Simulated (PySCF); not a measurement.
# Db(88+), Sg(89+), Bh(90+): ionisation energies with spin-orbit coupling

Wanted: the ionisation energy of these ions, up a ladder of methods.

The numbers are computed with PySCF 2.14.0 (two-component X2C-1e, generalised determinants), except any that are marked as measured or tabulated.

### 1 The system

| Quantity | Value |
| --- | --- |
| Elements | dubnium (Z = 105), seaborgium (Z = 106), bohrium (Z = 107) |
| Basis | one for each species, given in its step |
| Hamiltonian | two-component X2C-1e, Gaussian nucleus, no Breit or QED terms; spin-orbit coupling, run by run: off; screened by Boettger's factors |
| Core shells frozen in the correlated runs | 1s2 (for Db(88+)) |
| State 1 | Db(88+): [Ne] 3s2 3p5; 3p1/2 filled at m_j = -1/2, +1/2; 3p3/2 filled at m_j = -1/2, +1/2, +3/2 |
| State 2 | Sg(89+): [Ne] 3s2 3p5; 3p1/2 filled at m_j = -1/2, +1/2; 3p3/2 filled at m_j = -1/2, +1/2, +3/2 |
| State 3 | Bh(90+): [Ne] 3s2 3p5; 3p1/2 filled at m_j = -1/2, +1/2; 3p3/2 filled at m_j = -1/2, +1/2, +3/2 |
| Needed too, but not shown | Db(89+) [Ne] 3s2 3p4 (3P), Sg(90+) [Ne] 3s2 3p4 (3P), Bh(91+) [Ne] 3s2 3p4 (3P) |
| Methods | GHF, GMP2 |

The outer shells:

Db88+ [Ne] 3s2 3p5
```
[Ne] core
3s [↑↓]
3p [↑↓][↑↓][↑ ]
```

Sg89+ [Ne] 3s2 3p5
```
[Ne] core
3s [↑↓]
3p [↑↓][↑↓][↑ ]
```

Bh90+ [Ne] 3s2 3p5
```
[Ne] core
3s [↑↓]
3p [↑↓][↑↓][↑ ]
```

A driver program built on PySCF's X2C-1e integrals ran all steps in one process from the settings above; there is no separate input file.

It was started by

```bash
> OMP_NUM_THREADS=1 python sorun2.py TASK.json OUT
```

The integrals over 110 functions and the set-up took 0.46 s of CPU time.

### 2 Db(88+): the ladder of methods

Basis: an even-tempered Gaussian basis (17 s from 40 bohr⁻², ratio 2.4; 15 p from 52 bohr⁻², ratio 2.4; 4 d from 180 bohr⁻², ratio 2.6; 4 f from 270 bohr⁻², ratio 2.6).

#### GHF (spin-free)

Standard output:

```text
cycle= 1 E= -28700.6424497992  delta_E= -2.87e+04  |FDS-SDF|= 0.316
cycle= 2 E= -28700.6475245496  delta_E= -0.00507  |FDS-SDF|= 0.0111
cycle= 3 E= -28700.6475321762  delta_E= -7.63e-06  |FDS-SDF|= 0.000391
cycle= 4 E= -28700.6475321955  delta_E= -1.92e-08  |FDS-SDF|= 1.63e-05
```

It took 3.5 s on 1 thread of Intel Xeon Platinum 8488C, shared host, the integrals not counted.

Occupied spinors (without spin-orbit coupling the j labels only name the start):

```tsv
spinor shell	electrons	mean energy (eV)	weight of the nominal j	rms radius (bohr)
1s1/2	2	-170663.4	1.000	0.0122
2s1/2	2	-40598.5	1.000	0.0495
2p1/2	2	-33773.2	0.667	0.0488
2p3/2	4	-33763.3	0.833	0.0488
3s1/2	2	-15965.3	1.000	0.122
3p1/2	2	-14022.2	0.667	0.128
3p3/2	3	-14022.2	0.778	0.128
```

M_J = 3/2, ⟨J²⟩ = 3.750, ⟨L²⟩ = 2.000, ⟨S²⟩ = 0.750.

#### GMP2 (spin-free)

The driver printed no log here.

It took 2 s on 1 thread of Intel Xeon Platinum 8488C, shared host, the integrals not counted.

With 15 electrons correlated and 50 very high virtual spinors dropped, the MP2 correlation energy is -0.73842 hartree. Largest pairs: 2p3/2-2p3/2 -0.0960, 2p1/2-2p3/2 -0.0935, 3p1/2-3p3/2 -0.0724, 3p3/2-3p3/2 -0.0527, 2p3/2-3p3/2 -0.0525.

#### GHF (screened spin-orbit)

Standard output:

```text
cycle= 1 E= -28930.3114155737  delta_E= -2.89e+04  |FDS-SDF|= 1.96
cycle= 2 E= -28930.3699043811  delta_E= -0.0585  |FDS-SDF|= 0.0296
cycle= 3 E= -28930.3699361793  delta_E= -3.18e-05  |FDS-SDF|= 0.000507
cycle= 4 E= -28930.3699361967  delta_E= -1.74e-08  |FDS-SDF|= 1.55e-05
```

It took 3.5 s on 1 thread of Intel Xeon Platinum 8488C, shared host, the integrals not counted.

Occupied spinors:

```tsv
spinor shell	electrons	mean energy (eV)	weight of the nominal j	rms radius (bohr)
1s1/2	2	-170469.6	1.000	0.0122
2s1/2	2	-40535.6	1.000	0.0495
2p1/2	2	-39606.7	1.000	0.0408
2p3/2	4	-31926.7	1.000	0.0518
3s1/2	2	-15945.7	1.000	0.122
3p1/2	2	-15580.8	1.000	0.114
3p3/2	3	-13507.4	1.000	0.133
```

M_J = 3/2, ⟨J²⟩ = 3.750, ⟨L²⟩ = 2.249, ⟨S²⟩ = 1.000.

#### GMP2 (screened spin-orbit)

This step left no log, only its results.

Time after the integrals: 0.85 s (1 thread of Intel Xeon Platinum 8488C, shared host).

With 15 electrons correlated and 50 very high virtual spinors dropped, the MP2 correlation energy is -0.74508 hartree. Largest pairs: 2p3/2-2p3/2 -0.0924, 2p1/2-2p3/2 -0.0922, 3p1/2-3p3/2 -0.0734, 2p3/2-3p3/2 -0.0497, 2p3/2-3p1/2 -0.0490.

### 3 Sg(89+)

Basis: an even-tempered Gaussian basis (17 s from 41 bohr⁻², ratio 2.4; 15 p from 53 bohr⁻², ratio 2.4; 4 d from 180 bohr⁻², ratio 2.6; 4 f from 270 bohr⁻², ratio 2.6).

#### GHF (spin-free)

Standard output:

```text
cycle= 1 E= -29381.2486591980  delta_E= -2.94e+04  |FDS-SDF|= 0.323
cycle= 2 E= -29381.2538709815  delta_E= -0.00521  |FDS-SDF|= 0.0114
cycle= 3 E= -29381.2538787099  delta_E= -7.73e-06  |FDS-SDF|= 0.000399
cycle= 4 E= -29381.2538787294  delta_E= -1.95e-08  |FDS-SDF|= 1.64e-05
```

Time after the integrals: 3.4 s (1 thread of Intel Xeon Platinum 8488C, shared host).

Occupied spinors (without spin-orbit coupling the j labels only name the start):

```tsv
spinor shell	electrons	mean energy (eV)	weight of the nominal j	rms radius (bohr)
1s1/2	2	-174885.6	1.000	0.0120
2s1/2	2	-41702.9	1.000	0.0487
2p1/2	2	-34538.3	0.667	0.0482
2p3/2	4	-34528.3	0.833	0.0482
3s1/2	2	-16387.0	1.000	0.120
3p1/2	2	-14349.8	0.667	0.126
3p3/2	3	-14349.9	0.778	0.126
```

M_J = 3/2, ⟨J²⟩ = 3.750, ⟨L²⟩ = 2.000, ⟨S²⟩ = 0.750.

#### GMP2 (spin-free)

No log was kept for this step.

Time after the integrals: 2 s (1 thread of Intel Xeon Platinum 8488C, shared host).

With 15 electrons correlated and 44 very high virtual spinors dropped, the MP2 correlation energy is -0.75062 hartree. Largest pairs: 2p3/2-2p3/2 -0.0963, 2p1/2-2p3/2 -0.0938, 3p1/2-3p3/2 -0.0756, 3p3/2-3p3/2 -0.0551, 2p3/2-3p3/2 -0.0528.

#### GHF (screened spin-orbit)

Standard output:

```text
cycle= 1 E= -29627.5397538543  delta_E= -2.96e+04  |FDS-SDF|= 2.05
cycle= 2 E= -29627.6017197757  delta_E= -0.062  |FDS-SDF|= 0.0309
cycle= 3 E= -29627.6017529669  delta_E= -3.32e-05  |FDS-SDF|= 0.000547
cycle= 4 E= -29627.6017529849  delta_E= -1.81e-08  |FDS-SDF|= 1.57e-05
```

Time after the integrals: 3.4 s (1 thread of Intel Xeon Platinum 8488C, shared host).

Occupied spinors:

```tsv
spinor shell	electrons	mean energy (eV)	weight of the nominal j	rms radius (bohr)
1s1/2	2	-174678.4	1.000	0.0120
2s1/2	2	-41635.8	1.000	0.0487
2p1/2	2	-40693.9	1.000	0.0401
2p3/2	4	-32612.3	1.000	0.0513
3s1/2	2	-16366.2	1.000	0.120
3p1/2	2	-15995.7	1.000	0.113
3p3/2	3	-13811.7	1.000	0.131
```

M_J = 3/2, ⟨J²⟩ = 3.750, ⟨L²⟩ = 2.262, ⟨S²⟩ = 1.013.

#### GMP2 (screened spin-orbit)

No log was kept for this step.

It took 0.88 s on 1 thread of Intel Xeon Platinum 8488C, shared host, the integrals not counted.

With 15 electrons correlated and 44 very high virtual spinors dropped, the MP2 correlation energy is -0.75674 hartree. Largest pairs: 2p3/2-2p3/2 -0.0926, 2p1/2-2p3/2 -0.0922, 3p1/2-3p3/2 -0.0758, 3p3/2-3p3/2 -0.0502, 2p3/2-3p3/2 -0.0500.

### 4 Bh(90+): the ladder of methods

Basis: an uncontracted even-tempered set (17 s from 42 bohr⁻², ratio 2.4; 15 p from 54 bohr⁻², ratio 2.4; 4 d from 180 bohr⁻², ratio 2.6; 4 f from 280 bohr⁻², ratio 2.6).

#### GHF (spin-free)

Standard output:

```text
cycle= 1 E= -30075.1959574650  delta_E= -3.01e+04  |FDS-SDF|= 0.331
cycle= 2 E= -30075.2012888735  delta_E= -0.00533  |FDS-SDF|= 0.0117
cycle= 3 E= -30075.2012966309  delta_E= -7.76e-06  |FDS-SDF|= 0.000405
cycle= 4 E= -30075.2012966503  delta_E= -1.95e-08  |FDS-SDF|= 1.63e-05
```

It took 3.5 s on 1 thread of Intel Xeon Platinum 8488C, shared host, the integrals not counted.

Occupied spinors (without spin-orbit coupling the j labels only name the start):

```tsv
spinor shell	electrons	mean energy (eV)	weight of the nominal j	rms radius (bohr)
1s1/2	2	-179202.2	1.000	0.0118
2s1/2	2	-42835.6	1.000	0.0479
2p1/2	2	-35313.9	0.667	0.0476
2p3/2	4	-35303.8	0.833	0.0476
3s1/2	2	-16818.2	1.000	0.118
3p1/2	2	-14682.0	0.667	0.125
3p3/2	3	-14682.1	0.778	0.125
```

M_J = 3/2, ⟨J²⟩ = 3.750, ⟨L²⟩ = 2.000, ⟨S²⟩ = 0.750.

#### GMP2 (spin-free)

No log was kept for this step.

Time after the integrals: 2 s (1 thread of Intel Xeon Platinum 8488C, shared host).

With 15 electrons correlated and 44 very high virtual spinors dropped, the MP2 correlation energy is -0.76075 hartree. Largest pairs: 2p3/2-2p3/2 -0.0966, 2p1/2-2p3/2 -0.0941, 3p1/2-3p3/2 -0.0784, 3p3/2-3p3/2 -0.0571, 2p3/2-3p3/2 -0.0531.

#### GHF (screened spin-orbit)

Standard output:

```text
cycle= 1 E= -30339.2910541382  delta_E= -3.03e+04  |FDS-SDF|= 2.14
cycle= 2 E= -30339.3567078901  delta_E= -0.0657  |FDS-SDF|= 0.0322
cycle= 3 E= -30339.3567425152  delta_E= -3.46e-05  |FDS-SDF|= 0.000589
cycle= 4 E= -30339.3567425339  delta_E= -1.87e-08  |FDS-SDF|= 1.58e-05
```

Time after the integrals: 3.5 s (1 thread of Intel Xeon Platinum 8488C, shared host).

Occupied spinors:

```tsv
spinor shell	electrons	mean energy (eV)	weight of the nominal j	rms radius (bohr)
1s1/2	2	-178980.7	1.000	0.0118
2s1/2	2	-42763.9	1.000	0.0479
2p1/2	2	-41809.3	1.000	0.0394
2p3/2	4	-33305.6	1.000	0.0507
3s1/2	2	-16796.0	1.000	0.118
3p1/2	2	-16420.0	1.000	0.111
3p3/2	3	-14119.7	1.000	0.130
```

M_J = 3/2, ⟨J²⟩ = 3.750, ⟨L²⟩ = 2.276, ⟨S²⟩ = 1.027.

#### GMP2 (screened spin-orbit)

No log was kept for this step.

Time after the integrals: 0.88 s (1 thread of Intel Xeon Platinum 8488C, shared host).

With 15 electrons correlated and 44 very high virtual spinors dropped, the MP2 correlation energy is -0.76642 hartree. Largest pairs: 2p3/2-2p3/2 -0.0928, 2p1/2-2p3/2 -0.0923, 3p1/2-3p3/2 -0.0777, 3p3/2-3p3/2 -0.0526, 2p3/2-3p3/2 -0.0503.

### 5 Differences of total energies

Ionisation energy: Db(88+) [Ne] 3s2 3p5 [3p1/2^2 3p3/2^3, M_J = 3/2] → Db(89+) [Ne] 3s2 3p4 [3p1/2^2 3p3/2^2, M_J = 2].

```tsv
method	value (eV)	less the reference (eV)
GHF (spin-free)	14008.9	+508.9
GMP2 (spin-free)	14010.3	+510.3
GHF (screened spin-orbit)	13501.1	+1.1
GMP2 (screened spin-orbit)	13502.4	+2.4
```

Reference: 13500 ± 300 eV (theoretical estimate listed by NIST; NIST Atomic Spectra Database, ionization energies). For this ion Breit and QED terms and the two-electron picture change, all absent here, are large against electron correlation. The spin-free rows relax to the high-spin LS determinant and lack the spin-orbit shift.

Ionisation energy: Sg(89+) [Ne] 3s2 3p5 [3p1/2^2 3p3/2^3, M_J = 3/2] → Sg(90+) [Ne] 3s2 3p4 [3p1/2^2 3p3/2^2, M_J = 2].

```tsv
method	value (eV)	less the reference (eV)
GHF (spin-free)	14336.3	+536.3
GMP2 (spin-free)	14337.9	+537.9
GHF (screened spin-orbit)	13805.3	+5.3
GMP2 (screened spin-orbit)	13806.8	+6.8
```

Reference: 13800 ± 300 eV (theoretical estimate listed by NIST; NIST Atomic Spectra Database, ionization energies). For this ion Breit and QED terms and the two-electron picture change, all absent here, are large against electron correlation. The spin-free rows relax to the high-spin LS determinant and lack the spin-orbit shift.

Ionisation energy: Bh(90+) [Ne] 3s2 3p5 [3p1/2^2 3p3/2^3, M_J = 3/2] → Bh(91+) [Ne] 3s2 3p4 [3p1/2^2 3p3/2^2, M_J = 2].

```tsv
method	value (eV)	less the reference (eV)
GHF (spin-free)	14668.4	+568.4
GMP2 (spin-free)	14670.0	+570.0
GHF (screened spin-orbit)	14113.3	+13.3
GMP2 (screened spin-orbit)	14114.8	+14.8
```

Reference: 14100 ± 300 eV (theoretical estimate listed by NIST; NIST Atomic Spectra Database, ionization energies). For this ion Breit and QED terms and the two-electron picture change, all absent here, are large against electron correlation. The spin-free rows relax to the high-spin LS determinant and lack the spin-orbit shift.

The differences also use runs on Db(89+) [Ne] 3s2 3p4 (3P), Sg(90+) [Ne] 3s2 3p4 (3P), Bh(91+) [Ne] 3s2 3p4 (3P), which are not shown here.

### 6 Outcome

```
                  quantity                                                                                  value
ionisation energy, Db(88+)  GHF (spin-free) 14008.9, GMP2 (screened spin-orbit) 13502.4 eV; reference 13500 ± 300
ionisation energy, Sg(89+)  GHF (spin-free) 14336.3, GMP2 (screened spin-orbit) 13806.8 eV; reference 13800 ± 300
ionisation energy, Bh(90+)  GHF (spin-free) 14668.4, GMP2 (screened spin-orbit) 14114.8 eV; reference 14100 ± 300
```

**Reading.** For the first difference the methods span 509.29 eV, from GHF (screened spin-orbit) to GMP2 (spin-free). The reference is uncertain or not like for like (relativity, Breit and QED terms), so no ranking of close methods is drawn. Spin-orbit coupling moves the first difference by -507.910 eV at GMP2. All values hold for this basis alone; no basis-set limit was taken.
